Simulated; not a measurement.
# An interface of W on Ge, part 3 of 4

This session takes Ge and sets out to strain W to the base's plane, then build the interface, and read its line-up and energy.

DFT PBE, scalar-relativistic, plane waves, PAW.

### Step 7. Relaxing the stack


Input file input.yaml:

```yaml
crystal:
  lattice:
    - [5.7610695454, 0.0, 0.0]
    - [0.0, 8.1473826848, 0.0]
    - [0.0, 0.0, 15.9670189633]
  atoms:
    - { symbol: Ge, position: [0.0, 0.25, 0.0313145491] }
    - { symbol: Ge, position: [0.0, 0.75, 0.0313145491] }
    - { symbol: Ge, position: [-0.25, 1.0, 0.0313145491] }
    - { symbol: Ge, position: [-0.25, 0.5, 0.0313145491] }
    - { symbol: Ge, position: [-0.5, 0.5, 0.1588803569] }
    - { symbol: Ge, position: [-0.5, 1.0, 0.1588803569] }
    - { symbol: Ge, position: [-0.75, 1.25, 0.1588803569] }
    - { symbol: Ge, position: [-0.75, 0.75, 0.1588803569] }
    - { symbol: Ge, position: [-1.0, 0.75, 0.2864461646] }
    - { symbol: Ge, position: [-1.0, 1.25, 0.2864461646] }
    - { symbol: Ge, position: [-1.25, 1.5, 0.2864461646] }
    - { symbol: Ge, position: [-1.25, 1.0, 0.2864461646] }
    - { symbol: Ge, position: [-1.5, 1.0, 0.4140119724] }
    - { symbol: Ge, position: [-1.5, 1.5, 0.4140119724] }
    - { symbol: Ge, position: [-1.75, 1.75, 0.4140119724] }
    - { symbol: Ge, position: [-1.75, 1.25, 0.4140119724] }
    - { symbol: W, position: [-1.75, 1.25, 0.5943837754] }
    - { symbol: W, position: [-1.25, 1.25, 0.5943837754] }
    - { symbol: W, position: [-1.4166666667, 1.5833333333, 0.5943837754] }
    - { symbol: W, position: [-1.5833333333, 1.9166666667, 0.5943837754] }
    - { symbol: W, position: [-0.9166666667, 1.5833333333, 0.5943837754] }
    - { symbol: W, position: [-1.0833333333, 1.9166666667, 0.5943837754] }
    - { symbol: W, position: [-1.9165131609, 1.0834624559, 0.7301787525] }
    - { symbol: W, position: [-1.4165131609, 1.0834624559, 0.7301787525] }
    - { symbol: W, position: [-1.5831798275, 1.4167957893, 0.7301787525] }
    - { symbol: W, position: [-1.7498464942, 1.7501291226, 0.7301787525] }
    - { symbol: W, position: [-1.0831798275, 1.4167957893, 0.7301787525] }
    - { symbol: W, position: [-1.2498464942, 1.7501291226, 0.7301787525] }
    - { symbol: W, position: [-2.0830263218, 0.9169249119, 0.8659737297] }
    - { symbol: W, position: [-1.5830263218, 0.9169249119, 0.8659737297] }
    - { symbol: W, position: [-1.7496929884, 1.2502582452, 0.8659737297] }
    - { symbol: W, position: [-1.9163596551, 1.5835915785, 0.8659737297] }
    - { symbol: W, position: [-1.2496929884, 1.2502582452, 0.8659737297] }
    - { symbol: W, position: [-1.4163596551, 1.5835915785, 0.8659737297] }
basis:
  ecutwfc: 420
kpoints:
  mp_grid: { grid: [6, 5, 2] }
hamiltonian:
  xc: pbe
scf:
  occupations: { method: gaussian, width: 0.1 }
output:
  forces: true
  stress: true
  eigenvalues: true
  populations: true
  write_density: true
  write_potential: true
  elf: true
  volumetric_format: npy
relax:
  adjacent_minimum: "off"
  f_tol: 0.02
  max_steps: 70
  cell: { fix: [a, b, gamma, alpha, beta], stress_tol: 0.15 }
```

On the command line:

```console
dft run input.yaml --threads 8 --pin off --max-ram 20480MiB --backend cpu --events-out ev --progress --plain --runs-dir out
```

Standard output:

```text
Warning: RAYON_NUM_THREADS=8 ignored (pool sized by the plan → 8); use --threads N
Engine: dft, aarch64-unknown-linux-gnu
Pseudopotentials: kind: paw
Pseudopotential: Ge, paw, valence charge 14, recommended cutoff 420 eV (normal), Ge.paw
Pseudopotential: W, paw, valence charge 14, recommended cutoff 420 eV (normal), W.paw
Functional definition: PBE
  parameter kappa = 0.804
  parameter beta = 0.06672455060314922
  exchange = pbe_x(kappa = kappa, mu = beta*pi^2/3)
  correlation = pbe_c(beta = beta)
Crystal: 34 atoms, lattice volume = 749.454 Å³
Basis set: ecut = 420 eV, 14705 PW (Γ), exchange–correlation on 80×120×216 points (8 copies of the dense FFT grid, shifted against one another)
Bands: 286, of which v1, the nominal top of the filled ones, is band 238 counted from 1 (237 counted from 0)
Symmetry: 1 space group operations
Space group: P1 (ITA 1), of the structure as read, at distance tolerance 9.1e-5 Å
k-points: 32 of 60 (time reversal used)
Non-local potential: Ge, projectors of the file, l = 0: 2, l = 1: 2, l = 2: 3, l = 3: 1
Non-local potential: W, projectors of the file, l = 0: 3, l = 1: 2, l = 2: 2, l = 3: 1
PAW form: soft (Blöchl's): semilocal exchange-correlation on the pseudo side does not see the compensation charge
PAW one-centre angular grid: Ge, 590 points (default); XC on 64 Gauss nodes
PAW one-centre angular grid: W, 590 points (default); XC on 64 Gauss nodes
Initial density: superposition of atomic densities (neutral atoms: chi_scale 0, normalization atom), corrected by the library's trained network
Initial wavefunctions: pseudopotential atomic-orbital guess
Functional: x = pbe(κ = 0.804, μ = 0.2195149727645171), c = pbe(β = 0.06672455060314922)
SCF iter   1: F=—  HF=-255629.487210 eV  |F-HF|=—  |Δ(HF+E_count)|=         —  Δρ=6.58e-3  dr2=2.34e0  ethr=1.77e-3  ⟨swp⟩=5.4  Hψ=34558  notcnv=0  defer=5
preconditioner: auto → LDOS  [metal: Δε(μ)=0.008 eV  Ē_g=15.444 eV  σ=0.100 eV  W_gap=0.05  n_scr=206 (ndim 8)  ℏωp=24.7 eV  f_vac=0.063  D(μ)=18.61/eV (n_scr^D=120)  β→1.0]
SCF iter   2: F=—  HF=-255629.416071 eV  |F-HF|=—  |Δ(HF+E_count)|=   7.11e-2  Δρ=4.11e-3  dr2=6.34e-1  ethr=4.91e-4  ⟨swp⟩=2.0  Hψ=11157  notcnv=0  defer=1154
SCF iter   3: F=—  HF=-255629.363405 eV  |F-HF|=—  |Δ(HF+E_count)|=   5.27e-2  Δρ=1.03e-3  dr2=4.16e-2  ethr=1.33e-4  ⟨swp⟩=2.0  Hψ=10369  notcnv=0  defer=1154
SCF iter   4: F=—  HF=-255629.360964 eV  |F-HF|=—  |Δ(HF+E_count)|=   2.44e-3  Δρ=2.98e-4  dr2=1.78e-3  ethr=8.74e-6  ⟨swp⟩=2.0  Hψ=10347  notcnv=0  defer=1154
SCF iter   5: F=—  HF=-255629.360848 eV  |F-HF|=—  |Δ(HF+E_count)|=   1.15e-4  Δρ=1.06e-4  dr2=1.55e-4  ethr=3.75e-7  ⟨swp⟩=2.0  Hψ=10477  notcnv=0  defer=1154
SCF iter   6: F=—  HF=-255629.360860 eV  |F-HF|=—  |Δ(HF+E_count)|=   1.16e-5  Δρ=3.31e-5  dr2=1.11e-5  ethr=3.25e-8  ⟨swp⟩=2.0  Hψ=10461  notcnv=0  defer=1154
SCF iter   7: F=—  HF=-255629.361191 eV  |F-HF|=—  |Δ(HF+E_count)|=   3.31e-4  Δρ=1.17e-5  dr2=1.69e-6  ethr=2.34e-9  ⟨swp⟩=2.0  Hψ=13529  notcnv=0  defer=28
SCF iter   8: F=—  HF=-255629.361191 eV  |F-HF|=—  |Δ(HF+E_count)|=   3.67e-7  Δρ=3.28e-6  dr2=1.24e-7  ethr=3.55e-10  ⟨swp⟩=2.0  Hψ=10572  notcnv=0  defer=28
SCF iter   9: F=-255629.361191 eV  HF=-255629.361191 eV  |F-HF|=1.40e-9  |Δ(HF+E_count)|=   4.61e-8  Δρ=1.04e-6  dr2=1.21e-8  ethr=2.10e-11  ⟨swp⟩=15.6  Hψ=62620  notcnv=0
SCF 1 converged in 9 iterations: F = -255629.361191 eV  dr2 = 1.21e-8
relax step   1: F+E_penalty+E_count = -255629.36119124 eV  Δ(F+E_penalty+E_count) = +0.000e0 eV  max|allowed force component| = 1.366e0 eV/Å  Δτ_max = 0.0000 Å  P = -11.092 GPa  Ω = 749.454 Å³  fix = [a, b, alpha, beta, gamma]  reactions: a -11.791, b -12.606 GPa; alpha -0.059, beta +0.067, gamma +0.563 GPa/rad  (9 SCF iters, dr2 threshold 1.00e-7 eV, accepted)
Crystal: 34 atoms, lattice volume = 712.938 Å³
Basis set: ecut = 420 eV, 13971 PW (Γ), exchange–correlation on 80×120×216 points (8 copies of the dense FFT grid, shifted against one another)
Initial density: handed on by an earlier stage of this run
Initial wavefunctions: those handed on with the density
iter 1 solved again at ethr=4.14e-4 eV; its pass at ethr=3.10e-3 eV (dr2=1.97e0 eV) is discarded
SCF iter   1: F=—  HF=-255632.375863 eV  |F-HF|=—  |Δ(HF+E_count)|=         —  Δρ=1.12e-2  dr2=1.99e0  ethr=4.14e-4  ⟨swp⟩=1.5  Hψ=49624  notcnv=0
preconditioner: auto → LDOS  [metal: Δε(μ)=0.009 eV  Ē_g=15.710 eV  σ=0.100 eV  W_gap=0.05  n_scr=198 (ndim 8)  ℏωp=25.3 eV  f_vac=0.050  D(μ)=18.94/eV (n_scr^D=118)  β→1.0]
SCF iter   2: F=—  HF=-255632.264670 eV  |F-HF|=—  |Δ(HF+E_count)|=   1.11e-1  Δρ=6.07e-3  dr2=6.88e-1  ethr=4.14e-4  ⟨swp⟩=3.7  Hψ=15819  notcnv=0  defer=1
SCF iter   3: F=—  HF=-255632.122534 eV  |F-HF|=—  |Δ(HF+E_count)|=   1.42e-1  Δρ=1.12e-3  dr2=2.69e-2  ethr=1.45e-4  ⟨swp⟩=2.0  Hψ=14020  notcnv=0  defer=289
SCF iter   4: F=—  HF=-255632.118476 eV  |F-HF|=—  |Δ(HF+E_count)|=   4.06e-3  Δρ=2.76e-4  dr2=2.04e-3  ethr=5.65e-6  ⟨swp⟩=2.0  Hψ=13279  notcnv=0  defer=289
SCF iter   5: F=—  HF=-255632.118526 eV  |F-HF|=—  |Δ(HF+E_count)|=   4.95e-5  Δρ=9.19e-5  dr2=8.54e-5  ethr=4.28e-7  ⟨swp⟩=2.0  Hψ=13960  notcnv=0  defer=328
SCF iter   6: F=—  HF=-255632.118527 eV  |F-HF|=—  |Δ(HF+E_count)|=   1.67e-6  Δρ=3.35e-5  dr2=1.24e-5  ethr=1.80e-8  ⟨swp⟩=2.0  Hψ=13924  notcnv=0  defer=328
SCF iter   7: F=-255632.118529 eV  HF=-255632.118529 eV  |F-HF|=1.48e-8  |Δ(HF+E_count)|=   2.18e-6  Δρ=9.02e-6  dr2=7.75e-7  ethr=7.14e-10  ⟨swp⟩=15.3  Hψ=83942  notcnv=0
SCF 2 converged in 7 iterations: F = -255632.118529 eV  dr2 = 7.75e-7
relax step   2: F+E_penalty+E_count = -255632.11852942 eV  Δ(F+E_penalty+E_count) = -2.757e0 eV  max|allowed force component| = 1.416e0 eV/Å  Δτ_max = 0.1621 Å  P = -6.597 GPa  Ω = 712.938 Å³  energy of the carried Pulay correction = +8.525e-3 eV  fix = [a, b, alpha, beta, gamma]  reactions: a -9.063, b -9.590 GPa; alpha -0.137, beta +0.030, gamma +0.584 GPa/rad  (7 SCF iters, dr2 threshold 3.40e-6 eV, accepted)
Crystal: 34 atoms, lattice volume = 702.663 Å³
Basis set: ecut = 420 eV, 13739 PW (Γ), exchange–correlation on 80×120×216 points (8 copies of the dense FFT grid, shifted against one another)
iter 1 solved again at ethr=4.41e-4 eV; its pass at ethr=3.10e-3 eV (dr2=2.10e0 eV) is discarded
SCF iter   1: F=—  HF=-255633.318644 eV  |F-HF|=—  |Δ(HF+E_count)|=         —  Δρ=9.42e-3  dr2=2.18e0  ethr=4.41e-4  ⟨swp⟩=1.3  Hψ=41743  notcnv=0
preconditioner: auto → LDOS  [metal: Δε(μ)=0.007 eV  Ē_g=15.718 eV  σ=0.100 eV  W_gap=0.04  n_scr=198 (ndim 8)  ℏωp=25.5 eV  f_vac=0.050  D(μ)=17.74/eV (n_scr^D=108)  β→1.0]
SCF iter   2: F=—  HF=-255633.194237 eV  |F-HF|=—  |Δ(HF+E_count)|=   1.24e-1  Δρ=5.20e-3  dr2=5.04e-1  ethr=4.41e-4  ⟨swp⟩=3.3  Hψ=15725  notcnv=0  defer=6
SCF iter   3: F=—  HF=-255633.100839 eV  |F-HF|=—  |Δ(HF+E_count)|=   9.34e-2  Δρ=1.26e-3  dr2=4.27e-2  ethr=1.06e-4  ⟨swp⟩=2.0  Hψ=14908  notcnv=0  defer=121
SCF iter   4: F=—  HF=-255633.094920 eV  |F-HF|=—  |Δ(HF+E_count)|=   5.92e-3  Δρ=3.29e-4  dr2=3.25e-3  ethr=8.96e-6  ⟨swp⟩=2.1  Hψ=11969  notcnv=0  defer=121
SCF iter   5: F=—  HF=-255633.094734 eV  |F-HF|=—  |Δ(HF+E_count)|=   1.86e-4  Δρ=1.13e-4  dr2=1.92e-4  ethr=6.83e-7  ⟨swp⟩=2.2  Hψ=12229  notcnv=0  defer=169
SCF iter   6: F=—  HF=-255633.094728 eV  |F-HF|=—  |Δ(HF+E_count)|=   5.55e-6  Δρ=3.81e-5  dr2=1.53e-5  ethr=4.03e-8  ⟨swp⟩=2.0  Hψ=13878  notcnv=0  defer=169
SCF iter   7: F=-255633.094729 eV  HF=-255633.094729 eV  |F-HF|=1.17e-7  |Δ(HF+E_count)|=   5.08e-7  Δρ=1.01e-5  dr2=7.45e-7  ethr=7.14e-10  ⟨swp⟩=15.8  Hψ=83730  notcnv=0
SCF 3 converged in 7 iterations: F = -255633.094729 eV  dr2 = 7.45e-7
relax step   3: F+E_penalty+E_count = -255633.09472880 eV  Δ(F+E_penalty+E_count) = -9.762e-1 eV  max|allowed force component| = 9.791e-1 eV/Å  Δτ_max = 0.1950 Å  P = -6.004 GPa  Ω = 702.663 Å³  energy of the carried Pulay correction = +1.100e-2 eV  fix = [a, b, alpha, beta, gamma]  reactions: a -9.267, b -9.494 GPa; alpha -0.289, beta +0.014, gamma +0.574 GPa/rad  (7 SCF iters, dr2 threshold 3.40e-6 eV, accepted)
[... from here on, the SCF cycles and remarks between the steps are left out ...]
relax step   4: F+E_penalty+E_count = -255633.84317811 eV  Δ(F+E_penalty+E_count) = -7.484e-1 eV  max|allowed force component| = 8.080e-1 eV/Å  Δτ_max = 0.2000 Å  P = -6.348 GPa  Ω = 704.327 Å³  energy of the carried Pulay correction = +1.060e-2 eV  fix = [a, b, alpha, beta, gamma]  reactions: a -9.624, b -9.745 GPa; alpha -0.433, beta +0.043, gamma +0.395 GPa/rad  (7 SCF iters, dr2 threshold 3.40e-6 eV, accepted)
relax step   5: F+E_penalty+E_count = -255634.48429008 eV  Δ(F+E_penalty+E_count) = -6.411e-1 eV  max|allowed force component| = 6.773e-1 eV/Å  Δτ_max = 0.1949 Å  P = -6.502 GPa  Ω = 703.538 Å³  energy of the carried Pulay correction = +1.079e-2 eV  fix = [a, b, alpha, beta, gamma]  reactions: a -9.618, b -9.814 GPa; alpha -0.555, beta -0.072, gamma +0.221 GPa/rad  (7 SCF iters, dr2 threshold 3.40e-6 eV, accepted)
relax step   6: F+E_penalty+E_count = -255634.98865417 eV  Δ(F+E_penalty+E_count) = -5.044e-1 eV  max|allowed force component| = 6.890e-1 eV/Å  Δτ_max = 0.1951 Å  P = -6.584 GPa  Ω = 703.488 Å³  energy of the carried Pulay correction = +1.080e-2 eV  fix = [a, b, alpha, beta, gamma]  reactions: a -9.457, b -9.888 GPa; alpha -0.635, beta -0.217, gamma +0.108 GPa/rad  (7 SCF iters, dr2 threshold 3.40e-6 eV, accepted)
relax step   7: F+E_penalty+E_count = -255635.34873229 eV  Δ(F+E_penalty+E_count) = -3.601e-1 eV  max|allowed force component| = 4.582e-1 eV/Å  Δτ_max = 0.1952 Å  P = -6.093 GPa  Ω = 701.764 Å³  energy of the carried Pulay correction = +1.122e-2 eV  fix = [a, b, alpha, beta, gamma]  reactions: a -8.902, b -9.589 GPa; alpha -0.725, beta -0.446, gamma -0.085 GPa/rad  (7 SCF iters, dr2 threshold 3.40e-6 eV, accepted)
relax step   8: F+E_penalty+E_count = -255635.57579730 eV  Δ(F+E_penalty+E_count) = -2.271e-1 eV  max|allowed force component| = 3.420e-1 eV/Å  Δτ_max = 0.2000 Å  P = -6.020 GPa  Ω = 701.773 Å³  energy of the carried Pulay correction = +1.122e-2 eV  fix = [a, b, alpha, beta, gamma]  reactions: a -8.621, b -9.518 GPa; alpha -0.668, beta -0.624, gamma -0.043 GPa/rad  (7 SCF iters, dr2 threshold 3.40e-6 eV, accepted)
relax step   9: F+E_penalty+E_count = -255635.76951628 eV  Δ(F+E_penalty+E_count) = -1.937e-1 eV  max|allowed force component| = 3.225e-1 eV/Å  Δτ_max = 0.1953 Å  P = -5.963 GPa  Ω = 701.578 Å³  energy of the carried Pulay correction = +1.126e-2 eV  fix = [a, b, alpha, beta, gamma]  reactions: a -8.454, b -9.452 GPa; alpha -0.540, beta -0.808, gamma +0.157 GPa/rad  (7 SCF iters, dr2 threshold 3.40e-6 eV, accepted)
relax step  10: F+E_penalty+E_count = -255635.93372667 eV  Δ(F+E_penalty+E_count) = -1.642e-1 eV  max|allowed force component| = 3.828e-1 eV/Å  Δτ_max = 0.1961 Å  P = -5.929 GPa  Ω = 701.159 Å³  energy of the carried Pulay correction = +1.137e-2 eV  fix = [a, b, alpha, beta, gamma]  reactions: a -8.399, b -9.377 GPa; alpha -0.422, beta -1.085, gamma +0.371 GPa/rad  (7 SCF iters, dr2 threshold 3.40e-6 eV, accepted)
relax step  11: F+E_penalty+E_count = -255636.07792876 eV  Δ(F+E_penalty+E_count) = -1.442e-1 eV  max|allowed force component| = 2.810e-1 eV/Å  Δτ_max = 0.1957 Å  P = -5.907 GPa  Ω = 700.692 Å³  energy of the carried Pulay correction = +1.148e-2 eV  fix = [a, b, alpha, beta, gamma]  reactions: a -8.360, b -9.336 GPa; alpha -0.239, beta -1.260, gamma +0.535 GPa/rad  (7 SCF iters, dr2 threshold 3.40e-6 eV, accepted)
Crystal: 34 atoms, lattice volume = 700.124 Å³
Basis set: ecut = 420 eV, 13705 PW (Γ), exchange–correlation on 80×120×216 points (8 copies of the dense FFT grid, shifted against one another)
iter 1 solved again at ethr=3.28e-5 eV; its pass at ethr=3.10e-3 eV (dr2=1.56e-1 eV) is discarded
SCF iter   1: F=—  HF=-255636.222585 eV  |F-HF|=—  |Δ(HF+E_count)|=         —  Δρ=4.61e-3  dr2=1.81e-1  ethr=3.28e-5  ⟨swp⟩=2.0  Hψ=36566  notcnv=0
preconditioner: auto → LDOS  [metal: Δε(μ)=0.002 eV  Ē_g=15.783 eV  σ=0.100 eV  W_gap=0.01  n_scr=202 (ndim 8)  ℏωp=25.6 eV  f_vac=0.065  D(μ)=15.21/eV (n_scr^D=90)  β→1.0]
SCF iter   2: F=—  HF=-255636.207485 eV  |F-HF|=—  |Δ(HF+E_count)|=   1.51e-2  Δρ=2.16e-3  dr2=7.59e-2  ethr=3.28e-5  ⟨swp⟩=2.0  Hψ=14928  notcnv=0
SCF iter   3: F=—  HF=-255636.191134 eV  |F-HF|=—  |Δ(HF+E_count)|=   1.64e-2  Δρ=4.30e-4  dr2=3.14e-3  ethr=1.60e-5  ⟨swp⟩=2.0  Hψ=13412  notcnv=0
SCF iter   4: F=—  HF=-255636.190792 eV  |F-HF|=—  |Δ(HF+E_count)|=   3.43e-4  Δρ=1.28e-4  dr2=2.25e-4  ethr=6.60e-7  ⟨swp⟩=2.0  Hψ=13290  notcnv=0
SCF iter   5: F=—  HF=-255636.190757 eV  |F-HF|=—  |Δ(HF+E_count)|=   3.42e-5  Δρ=4.18e-5  dr2=1.63e-5  ethr=4.74e-8  ⟨swp⟩=2.0  Hψ=14352  notcnv=0
SCF iter   6: F=-255636.190759 eV  HF=-255636.190760 eV  |F-HF|=1.38e-6  |Δ(HF+E_count)|=   3.07e-6  Δρ=1.60e-5  dr2=2.73e-6  ethr=7.14e-10  ⟨swp⟩=14.5  Hψ=83798  notcnv=0
SCF 12 converged in 6 iterations: F = -255636.190759 eV  dr2 = 2.73e-6
relax step  12: F+E_penalty+E_count = -255636.19075895 eV  Δ(F+E_penalty+E_count) = -1.128e-1 eV  max|allowed force component| = 2.647e-1 eV/Å  Δτ_max = 0.1953 Å  P = -5.848 GPa  Ω = 700.124 Å³  energy of the carried Pulay correction = +1.162e-2 eV  fix = [a, b, alpha, beta, gamma]  reactions: a -8.302, b -9.257 GPa; alpha -0.081, beta -1.342, gamma +0.641 GPa/rad  (6 SCF iters, dr2 threshold 3.40e-6 eV, accepted)
Crystal: 34 atoms, lattice volume = 700.252 Å³
iter 1 solved again at ethr=4.73e-5 eV; its pass at ethr=3.10e-3 eV (dr2=2.25e-1 eV) is discarded
SCF iter   1: F=—  HF=-255636.313204 eV  |F-HF|=—  |Δ(HF+E_count)|=         —  Δρ=6.04e-3  dr2=2.21e-1  ethr=4.73e-5  ⟨swp⟩=2.0  Hψ=37311  notcnv=0
preconditioner: auto → LDOS  [metal: Δε(μ)=0.006 eV  Ē_g=15.789 eV  σ=0.100 eV  W_gap=0.04  n_scr=202 (ndim 8)  ℏωp=25.6 eV  f_vac=0.066  D(μ)=15.56/eV (n_scr^D=94)  β→1.0]
SCF iter   2: F=—  HF=-255636.295466 eV  |F-HF|=—  |Δ(HF+E_count)|=   1.77e-2  Δρ=2.55e-3  dr2=9.03e-2  ethr=4.65e-5  ⟨swp⟩=2.0  Hψ=15323  notcnv=0
SCF iter   3: F=—  HF=-255636.272449 eV  |F-HF|=—  |Δ(HF+E_count)|=   2.30e-2  Δρ=5.01e-4  dr2=3.77e-3  ethr=1.90e-5  ⟨swp⟩=2.0  Hψ=13765  notcnv=0
SCF iter   4: F=—  HF=-255636.271862 eV  |F-HF|=—  |Δ(HF+E_count)|=   5.86e-4  Δρ=1.56e-4  dr2=4.06e-4  ethr=7.92e-7  ⟨swp⟩=2.0  Hψ=14193  notcnv=0
SCF iter   5: F=—  HF=-255636.271904 eV  |F-HF|=—  |Δ(HF+E_count)|=   4.13e-5  Δρ=4.58e-5  dr2=2.68e-5  ethr=8.54e-8  ⟨swp⟩=2.0  Hψ=14351  notcnv=0
```

It took 46 min on 8 threads of Arm Neoverse V2, shared host.

The run hit its time limit, so its numbers aren't used.

### Step 8. Building the stack

18 atoms of W (110) lie on 16 atoms of Ge (110), repeated as a superlattice. The planes that meet are Ge and W at one interface, Ge and W at the other. The film is shifted by (0.5, 0.5) of the plane's vectors.

The stack as built. Its planes from the bottom up:

```csv
plane,atoms per cell,height over the lowest (Å)
1,Ge4,0.00
2,Ge4,2.04
3,Ge4,4.07
4,Ge4,6.11
5,W6,8.99
6,W6,11.16
7,W6,13.33
```

(Continued in part 4 of 4.)
